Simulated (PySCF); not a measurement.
**BrCl (bromine chloride) at TPSS/def2-TZVPPD**

What is the vertical electron affinity of BrCl (bromine chloride) at TPSS/def2-TZVPPD? 

Program for the calculation: PySCF 2.14.0.

1 further run of the same task is left out (set aside as unsound or not needed).

**Experimental background.**

From NIST CCCBDB, for the gas: dipole moment 0.52 D.

The results are compared with them further down.

### 1 Starting point

BrCl has 2 atoms, charge 0, and is taken as a singlet. SMILES: `ClBr`. Geometry: the measured bond length.

Bond lengths: Cl1–Br2 2.136 Å.

### 2 A single-point energy at TPSS/def2-TZVPPD

Contents of start.xyz:

```xyz
2

Cl     0.000000     0.000000     0.000000
Br     0.000000     0.000000     2.136065
```

Contents of run.py:

```python
# bromine chloride
from pyscf import gto, dft

mol = gto.Mole()
mol.atom = 'start.xyz'
mol.spin = 0
mol.basis = 'def2-tzvppd'
mol.max_memory = 1860
mol.verbose = 4
mol.charge = 0
mol.build()

calc0 = dft.RKS(mol)
calc0.xc = 'tpss'
calc0.grids.level = 5
calc0.conv_tol = 1e-10
calc0.kernel()
if not calc0.converged:
    calc0 = calc0.newton().run(calc0.mo_coeff, calc0.mo_occ)

etot = calc0.e_tot
print('E(%s) = %.9f' % ('TPSS', etot))
```

Command:

```bash
$ OMP_NUM_THREADS=1 python run.py
```

Log:

```text
PySCF version 2.14.0

[INPUT] num. atoms = 2
[INPUT] num. electrons = 52
[INPUT] charge = 0
[INPUT] spin (= nelec alpha-beta = 2S) = 0
[INPUT] symmetry False subgroup None
[INPUT] Mole.unit = angstrom
[INPUT] Symbol           X                Y                Z      unit          X                Y                Z       unit  Magmom
[INPUT]  1 Cl     0.000000000000   0.000000000000   0.000000000000 AA    0.000000000000   0.000000000000   0.000000000000 Bohr   0.0
[INPUT]  2 Br     0.000000000000   0.000000000000   2.136065000000 AA    0.000000000000   0.000000000000   4.036577834269 Bohr   0.0

nuclear repulsion = 147.402087716151
number of shells = 36
number of NR pGTOs = 184
number of NR cGTOs = 108
basis = def2-tzvppd
ecp = {}

******** <class 'pyscf.dft.rks.RKS'> ********
method = RKS
initial guess = minao
damping factor = 0
level_shift factor = 0
DIIS = <class 'pyscf.scf.diis.CDIIS'>
diis_start_cycle = 1
diis_space = 8
diis_damp = 0
SCF conv_tol = 1e-10
SCF conv_tol_grad = None
SCF max_cycles = 50
direct_scf = True
direct_scf_tol = 1e-13
XC library pyscf.dft.libxc version 7.0.0
    S. Lehtola, C. Steigemann, M. J.T. Oliveira, and M. A.L. Marques.,  SoftwareX 7, 1–5 (2018)
XC functionals = tpss
    J. Tao, J. P. Perdew, V. N. Staroverov, and G. E. Scuseria.,  Phys. Rev. Lett. 91, 146401 (2003)
    J. Tao, J. P. Perdew, V. N. Staroverov, and G. E. Scuseria.,  Phys. Rev. Lett. 91, 146401 (2003)
radial grids:
    Treutler-Ahlrichs [JCP 102, 346 (1995); DOI:10.1063/1.469408] (M4) radial grids

becke partition: Becke, JCP 88, 2547 (1988); DOI:10.1063/1.454033
pruning grids: <function nwchem_prune>
grids dens level: 5
symmetrized grids: False
atomic radii adjust function: <function treutler_atomic_radii_adjust>
small_rho_cutoff = 0
Set gradient conv threshold to 1e-05
Initial guess from minao.
tot grids = 87784
init E= -3033.36231572737
  HOMO = -0.276336846451603  LUMO = -0.158690078652032  gap/eV = 3.20133
cycle= 1 E= -3034.26245055979  delta_E= -0.9  |g|= 0.446  |ddm|= 1.45
  HOMO = -0.259294807275975  LUMO = -0.162561794961004  gap/eV = 2.63224
cycle= 2 E= -3034.23610010809  delta_E= 0.0264  |g|= 0.519  |ddm|= 0.514
  HOMO = -0.257992928912976  LUMO = -0.157663533619861  gap/eV = 2.73010
cycle= 3 E= -3034.27022628105  delta_E= -0.0341  |g|= 0.17  |ddm|= 0.47
  HOMO = -0.262232388076229  LUMO = -0.157321857929734  gap/eV = 2.85476
cycle= 4 E= -3034.27907036973  delta_E= -0.00884  |g|= 0.0223  |ddm|= 0.167
  HOMO = -0.26463051751264  LUMO = -0.159341570559437  gap/eV = 2.86506
cycle= 5 E= -3034.27921208722  delta_E= -0.000142  |g|= 0.00639  |ddm|= 0.0225
  HOMO = -0.263954253171034  LUMO = -0.158634701509072  gap/eV = 2.86589
cycle= 6 E= -3034.27922180745  delta_E= -9.72e-06  |g|= 0.0017  |ddm|= 0.00561
  HOMO = -0.263874340068091  LUMO = -0.158584529589692  gap/eV = 2.86508
cycle= 7 E= -3034.27922235803  delta_E= -5.51e-07  |g|= 0.000318  |ddm|= 0.00106
  HOMO = -0.263911190891614  LUMO = -0.158622016288042  gap/eV = 2.86506
cycle= 8 E= -3034.2792223864  delta_E= -2.84e-08  |g|= 1.61e-05  |ddm|= 0.000349
  HOMO = -0.263911460598229  LUMO = -0.158622601406172  gap/eV = 2.86506
cycle= 9 E= -3034.27922238646  delta_E= -6.28e-11  |g|= 2.9e-06  |ddm|= 1.42e-05
  HOMO = -0.263910962207811  LUMO = -0.158621952201656  gap/eV = 2.86506
Extra cycle  E= -3034.27922238646  delta_E= 5.46e-12  |g|= 2.78e-06  |ddm|= 5.28e-06
converged SCF energy = -3034.27922238646
E(TPSS) = -3034.279222386
```

Wall time 17 s (1 thread of Arm Neoverse V1, shared host); peak memory 0.58 GiB.

### 3 The doublet anion

Contents of job.py:

```python
from pyscf import gto, dft

mol = gto.Mole()
mol.atom = '''
Cl     0.000000     0.000000     0.000000
Br     0.000000     0.000000     2.136065
'''
mol.basis = 'def2-tzvppd'
mol.max_memory = 1860
mol.verbose = 3
mol.spin = 1
mol.charge = -1
mol.build()

ks = dft.UKS(mol)
ks.xc = 'tpss'
ks.grids.level = 5
ks.conv_tol = 1e-10
ks.kernel()
if not ks.converged:
    ks = ks.newton().run(ks.mo_coeff, ks.mo_occ)

etot = ks.e_tot
print('E = %.10f Eh' % etot)
```

Command:

```bash
$ OMP_NUM_THREADS=1 python job.py
```

Log:

```text
WARN: HOMO -0.158690078652022 >= LUMO -0.158690078652029

converged SCF energy = -3034.32158971615  <S^2> = 0.75171675  2S+1 = 2.001716
E = -3034.3215897162 Eh
```

Wall time 38 s (1 thread of Arm Neoverse V1, shared host); peak memory 0.59 GiB.

### 4 Outcome

At TPSS/def2-TZVPPD:

```
                                         quantity           value
                       singlet BrCl: total energy  -3034.27922 Eh
                      singlet BrCl: dipole moment          0.43 D
                        singlet BrCl: HOMO energy        -7.18 eV
                        singlet BrCl: LUMO energy        -4.32 eV
                      singlet BrCl: HOMO–LUMO gap         2.87 eV
                      doublet anion: total energy  -3034.32159 Eh
doublet anion: HOMO energy (highest over α and β)         1.73 eV
 doublet anion: LUMO energy (lowest over α and β)         2.59 eV
                              doublet anion: ⟨S²⟩           0.752
vertical electron affinity (to the doublet anion)        1.153 eV
```

**Reading.** At fixed nuclei the extra electron is bound by 1.15 eV (27 kcal/mol). At TPSS/def2-TZVPPD: Experiment gives 0.52 D for the dipole moment (NIST CCCBDB), so the computed value is 0.09 D (18 %) too low. The HOMO (doublet anion) lies at positive energy, 1.73 eV, as semi-local functionals often give for anions; only total energies tell whether the electron is bound.
